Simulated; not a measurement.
# CuSe2: magnetic order and moments

This session on CuSe2 sets out to make a base run at the listed cell, then find which magnetic order is lowest.

Computed with an electronic-structure code (DFT PBE, scalar-relativistic, plane waves, PAW for the base; runs at other levels say so in their headings and inputs, unless a step's input says otherwise).

**1. The starting structure**

It takes space group Pnnm (No. 58, orthorhombic). The conventional cell has a = 5.023 Å, b = 6.196 Å, c = 3.747 Å, α = 90.00°, β = 90.00°, γ = 90.00°. Around Cu (site symmetry 2/m) lie 6 Se at 2.56 Å. Se (site symmetry m) has 1 Se at 2.33 Å and 3 Cu at 2.56 Å as nearest neighbours.

Coordinates:

```
Cu Se
1.0
     5.02260    0.00000    0.00000
     0.00000    6.19570    0.00000
     0.00000    0.00000    3.74680
Cu Se
2 4
Cartesian
  0.0000 0.0000 0.0000
  2.5113 3.0979 1.8734
  0.9216 2.3847 0.0000
  4.1010 3.8110 0.0000
  3.4329 0.7131 1.8734
  1.5897 5.4826 1.8734
```

Source of the structure: the Crystallography Open Database. It is taken as it stands there.

**2. Probe: one point at the start**

input.yaml reads:

```yaml
crystal:
  lattice:
    - [5.0226, 0.0, 0.0]
    - [0.0, 6.1957, 0.0]
    - [0.0, 0.0, 3.7468]
  atoms:
    - { symbol: Cu, position: [0.0, 0.0, 0.0], spin: 1.0 }
    - { symbol: Cu, position: [0.5, 0.5, 0.5], spin: 1.0 }
    - { symbol: Se, position: [0.1835, 0.3849, 0.0] }
    - { symbol: Se, position: [0.8165, 0.6151, 0.0] }
    - { symbol: Se, position: [0.6835, 0.1151, 0.5] }
    - { symbol: Se, position: [0.3165, 0.8849, 0.5] }
basis:
  ecutwfc: 420
kpoints:
  mp_grid: { grid: [4, 4, 6] }
hamiltonian:
  xc: pbe
scf:
  occupations: { method: gaussian, width: 0.1 }
output:
  forces: true
  stress: true
  eigenvalues: true
  populations: true
magnetization:
  spin_polarized: true
```

On the command line:

```console
$ dft run input.yaml --threads 1 --pin off --max-ram 2560MiB --backend cpu --events-out ev --progress --plain --runs-dir out
```

The log of the run, shortened:

```text
[...]
WARN: the starting moments were not kept: the SCF closed with an absolute magnetisation of 9.2e-6 μB, where they sum to 2 μB in size (2 sites). That is at most 0.1 of that sum. Measured as dr2_m measures the in/out step, that magnetisation stands 1.0e-11 eV from none, at or under the [...]
SCF converged after 18 iterations
Magnetization: -0.0000 μB (51.0000 up, 51.0000 down)
Absolute magnetization: 0.0000 μB (∫|ρ↑−ρ↓|, with the PAW one-centre terms)
Spin contamination: 0.0000 ħ² per cell (⟨S²⟩ above its minimum at these occupations)
Per-site moments (μB) at R_I (Å): [(-7.10694068271077e-7, 1.0546090208221413), (-7.106940682537031e-7, 1.0546090208221413), (-8.314957751540394e-7, 0.9613925539531822), (-8.314957750444364e-7, 0.9613925539531822), (-8.314957750394956e-7, 0.9613925539531826), (-8.314957751751832e-7, [...]
Free energy (F): -35127.156250 eV
[...]
E sigma→0 (E₀):  -35127.149022 eV
Entropy (-TS):   -0.014456 eV (-2.409 meV/atom)
Fermi energy:    10.848301 eV
[...]
--- Forces (eV/Å), atoms counted from 1 ---
  atom   1  Cu    -0.00000000    -0.00000000     0.00000000
  atom   2  Cu     0.00000000     0.00000000     0.00000000
  atom   3  Se     0.33509795    -0.16407245     0.00000000
  atom   4  Se    -0.33509795     0.16407245     0.00000000
  atom   5  Se     0.33509795     0.16407245     0.00000000
  atom   6  Se    -0.33509795    -0.16407245    -0.00000000
[...]
--- Stress (GPa, compression-positive) ---
        2.828940      -0.000000      -0.000000
       -0.000000       2.602613       0.000000
       -0.000000       0.000000       1.875414
  P = ⅓ Tr σ = 2.4357 GPa (24.357 kbar)
--- Band table (eV; the first three rows and the last of 72) ---
[...]
--- Löwdin populations: 6 sites ---
  site symbol       q [e]    m [muB]
     0     Cu     18.3378    -0.0000
     1     Cu     18.3378    -0.0000
     2     Se     16.2241    -0.0000
     3     Se     16.2241    -0.0000
     4     Se     16.2241    -0.0000
     5     Se     16.2241    -0.0000
  spilling = 0.004197 (of n_electrons = 102.000000)
```


Site by site:

```csv
atom,Löwdin electrons
Cu1,18.34
Cu2,18.34
Se3,16.22
Se4,16.22
Se5,16.22
Se6,16.22
```

The Löwdin counts miss 0.43 of the 102 electrons, which the atomic orbitals do not span, so they are no charges.

From the probe: pressure 2.4 GPa, largest force 0.37 eV/Å, gap on this mesh none (metal). The gap decides the next run's mesh: 8×6×10 points.

**3. Base run on a denser mesh**

Edit input.yaml of step 2 so:

```diff
@@ -6,4 +6,4 @@
   atoms:
-    - { symbol: Cu, position: [0.0, 0.0, 0.0], spin: 1.0 }
-    - { symbol: Cu, position: [0.5, 0.5, 0.5], spin: 1.0 }
+    - { symbol: Cu, position: [0.0, 0.0, 0.0] }
+    - { symbol: Cu, position: [0.5, 0.5, 0.5] }
     - { symbol: Se, position: [0.1835, 0.3849, 0.0] }
@@ -15,3 +15,3 @@
 kpoints:
-  mp_grid: { grid: [4, 4, 6] }
+  mp_grid: { grid: [8, 6, 10] }
 hamiltonian:
@@ -25,3 +25,5 @@
   populations: true
-magnetization:
-  spin_polarized: true
+  write_density: true
+  write_potential: true
+  elf: true
+  volumetric_format: npy
```

On the command line:

```console
$ dft run input.yaml --threads 1 --pin off --max-ram 2560MiB --backend cpu --events-out ev --progress --plain --runs-dir out
```

The log of the run, shortened:

```text
Warning: RAYON_NUM_THREADS=1 ignored (pool sized by the plan → 1); use --threads N
[...]
Pseudopotentials: kind: paw
Pseudopotential: Cu, paw, valence charge 19, recommended cutoff 420 eV (normal), Cu.paw
Pseudopotential: Se, paw, valence charge 16, recommended cutoff 420 eV (normal), Se.paw
Functional definition: PBE
[...]
Crystal: 6 atoms, lattice volume = 116.595 Å³
Basis set: ecut = 420 eV, 2293 PW (Γ), exchange–correlation on 72×90×54 points (8 copies of the dense FFT grid, shifted against one another)
Bands: 62, of which v1, the nominal top of the filled ones, is band 51 counted from 1 (50 counted from 0)
Symmetry: 8 space group operations
Space group: Pnnm (ITA 58), of the structure as read, at distance tolerance 4.9e-5 Å
k-points: 120 of 480
[...]
SCF iter   1: F=—  HF=-35127.159650 eV  |F-HF|=—  |Δ(HF+E_count)|=         —  Δρ=1.34e-3  dr2=9.69e-4  ethr=1.77e-3  ⟨swp⟩=5.2  Hψ=25503  notcnv=0  defer=120
[...]
Free energy (F): -35127.160710 eV
[...]
E sigma→0 (E₀):  -35127.153945 eV
Entropy (-TS):   -0.013532 eV (-2.255 meV/atom)
Fermi energy:    10.877945 eV
[...]
--- Forces (eV/Å), atoms counted from 1 ---
  atom   1  Cu     0.00000000    -0.00000000     0.00000000
  atom   2  Cu     0.00000000     0.00000000     0.00000000
  atom   3  Se     0.32269848    -0.18147032     0.00000000
  atom   4  Se    -0.32269848     0.18147032    -0.00000000
  atom   5  Se     0.32269848     0.18147032     0.00000000
  atom   6  Se    -0.32269848    -0.18147032    -0.00000000
[...]
--- Stress (GPa, compression-positive) ---
        3.131122      -0.000000      -0.000000
       -0.000000       2.225165       0.000000
       -0.000000       0.000000       1.976408
  P = ⅓ Tr σ = 2.4442 GPa (24.442 kbar)
--- Band table (eV; the first three rows and the last of 120) ---
[...]
--- Löwdin populations: 6 sites ---
  site symbol       q [e]
     0     Cu     18.3367
     1     Cu     18.3367
     2     Se     16.2249
     3     Se     16.2249
     4     Se     16.2249
     5     Se     16.2249
  spilling = 0.004186 (of n_electrons = 102.000000)
```

It took 79 s on 1 thread of Arm Neoverse V1, shared host; peak memory 0.78 GiB.

Per atom:

```csv
atom,Löwdin electrons
Cu1,18.34
Cu2,18.34
Se3,16.22
Se4,16.22
Se5,16.22
Se6,16.22
```

The Löwdin counts miss 0.43 of the 102 electrons, which the atomic orbitals do not span, so they are no charges.

Density in a lattice plane of the grid's cell (edges 5.02 and 6.20 Å, at 0.000 of the third edge), which holds Cu and Se.

Ten even steps from '0' (0.03 e/Å³) to '9' (70.19 e/Å³):
```
42000000000000000002
00000000000000000000
00000000000000000000
00000000000000000000
00000000000000000000
00000000000000000000
00000000000000013310
00000000000000025410
00000000000000001100
00000000000000000000
00011000000000000000
00145200000000000000
00133100000000000000
00000000000000000000
00000000000000000000
00000000000000000000
00000000000000000000
00000000000000000000
42000000000000000002
95100000000000000015
```
Columns run along the first of these edges and rows up along the second, over one cell in 20 and 20 even steps from the bottom left corner. Atoms in the plane (fractional): Cu at (0.00, 0.00), Se at (0.18, 0.38), Se at (0.82, 0.62).

ELF in the same plane.

Ten even steps from '0' (0.02) to '9' (0.93):
```
75211110000000011125
22111110000000011112
11111100000000133211
22110000000002467764
63100000000025788888
75200000000246776788
75311000001367742357
65444332101368741146
76666765211368864457
77777887521257887777
77544688631125676666
66411478631012334445
77532477631000001135
78876776420000000025
68888875200000000013
24677642000000000112
11123310000000011111
22111100000000111112
75211100000000111125
98411110000000111148
```
Columns run along the first of these edges and rows up along the second, over one cell in 20 and 20 even steps from the bottom left corner. Atoms in the plane (fractional): Cu at (0.00, 0.00), Se at (0.18, 0.38), Se at (0.82, 0.62).

Both are smooth fields of the valence electrons: close to the nuclei they are not physical.

Maxima of ELF outside the ion cores: 0.85 on the Se–Cu line, 0.8 Å from Se; 0.84 in the shell around Se, 0.8 Å from Se; 0.70 on the Se–Se line, 1.2 Å from Se.

Read-out: -5854.5257 eV/atom at zero smearing, pressure 2.44 GPa, largest force 0.370 eV/Å and no gap on the mesh.

**4. Start: large parallel starting moments**

Edit input.yaml of step 3 so:

```diff
@@ -6,4 +6,4 @@
   atoms:
-    - { symbol: Cu, position: [0.0, 0.0, 0.0] }
-    - { symbol: Cu, position: [0.5, 0.5, 0.5] }
+    - { symbol: Cu, position: [0.0, 0.0, 0.0], spin: 2.5 }
+    - { symbol: Cu, position: [0.5, 0.5, 0.5], spin: 2.5 }
     - { symbol: Se, position: [0.1835, 0.3849, 0.0] }
@@ -20,2 +20,3 @@
   occupations: { method: gaussian, width: 0.1 }
+  lower_state_search: "off"
 output:
@@ -25,5 +26,3 @@
   populations: true
-  write_density: true
-  write_potential: true
-  elf: true
-  volumetric_format: npy
+magnetization:
+  spin_polarized: true
```

On the command line:

```console
$ dft run input.yaml --threads 1 --pin off --max-ram 2560MiB --backend cpu --events-out ev --progress --plain --runs-dir out
```

The log of the run, shortened:

```text
Warning: RAYON_NUM_THREADS=1 ignored (pool sized by the plan → 1); use --threads N
[...]
[... 4 set-up lines as earlier in the session ...]
[...]
Crystal: 6 atoms, lattice volume = 116.595 Å³
Basis set: ecut = 420 eV, 2293 PW (Γ), exchange–correlation on 72×90×54 points (8 copies of the dense FFT grid, shifted against one another)
Bands: 65, of which v1, the nominal top of the filled ones, is band 51 counted from 1 (50 counted from 0)
[... 2 set-up lines as earlier in the session ...]
Magnetic group: BNS 58.393 (UNI 491), of the structure as read, at distance tolerance 4.9e-5 Å
k-points: 120 of 480
[...]
Starting moments: Σ|m| = 5 μB on 2 of 6 sites
[...]
WARN: the starting moments were not kept: the SCF closed with an absolute magnetisation of 1.9e-6 μB, where they sum to 5 μB in size (2 sites). That is at most 0.1 of that sum. Measured as dr2_m measures the in/out step, that magnetisation stands 3.8e-13 eV from none, at or under the [...]
Free energy (F): -35127.160710 eV
[...]
E sigma→0 (E₀):  -35127.153945 eV
Entropy (-TS):   -0.013531 eV (-2.255 meV/atom)
Fermi energy:    10.877930 eV
[...]
--- Forces (eV/Å), atoms counted from 1 ---
  atom   1  Cu    -0.00000000     0.00000000     0.00000000
  atom   2  Cu     0.00000000     0.00000000     0.00000000
  atom   3  Se     0.32268032    -0.18146745     0.00000000
  atom   4  Se    -0.32268032     0.18146745    -0.00000000
  atom   5  Se     0.32268032     0.18146745     0.00000000
  atom   6  Se    -0.32268032    -0.18146745    -0.00000000
[...]
--- Stress (GPa, compression-positive) ---
        3.131201      -0.000000      -0.000000
       -0.000000       2.225293       0.000000
       -0.000000       0.000000       1.976510
  P = ⅓ Tr σ = 2.4443 GPa (24.443 kbar)
--- Band table (eV; the first three rows and the last of 240) ---
[...]
--- Löwdin populations: 6 sites ---
  site symbol       q [e]    m [muB]
     0     Cu     18.3367    -0.0000
     1     Cu     18.3367    -0.0000
     2     Se     16.2249    -0.0000
     3     Se     16.2249    -0.0000
     4     Se     16.2249    -0.0000
     5     Se     16.2249    -0.0000
  spilling = 0.004186 (of n_electrons = 102.000000)
```

Hardware: 1 thread of Arm Neoverse V1, shared host; peak memory 1.2 GiB.

Read-out: -5854.5257 eV/atom at zero smearing, pressure 2.44 GPa, largest force 0.370 eV/Å and no gap on the mesh. The moments have vanished. The log warns that the starting moments were lost.

[end of part 1 of 2]
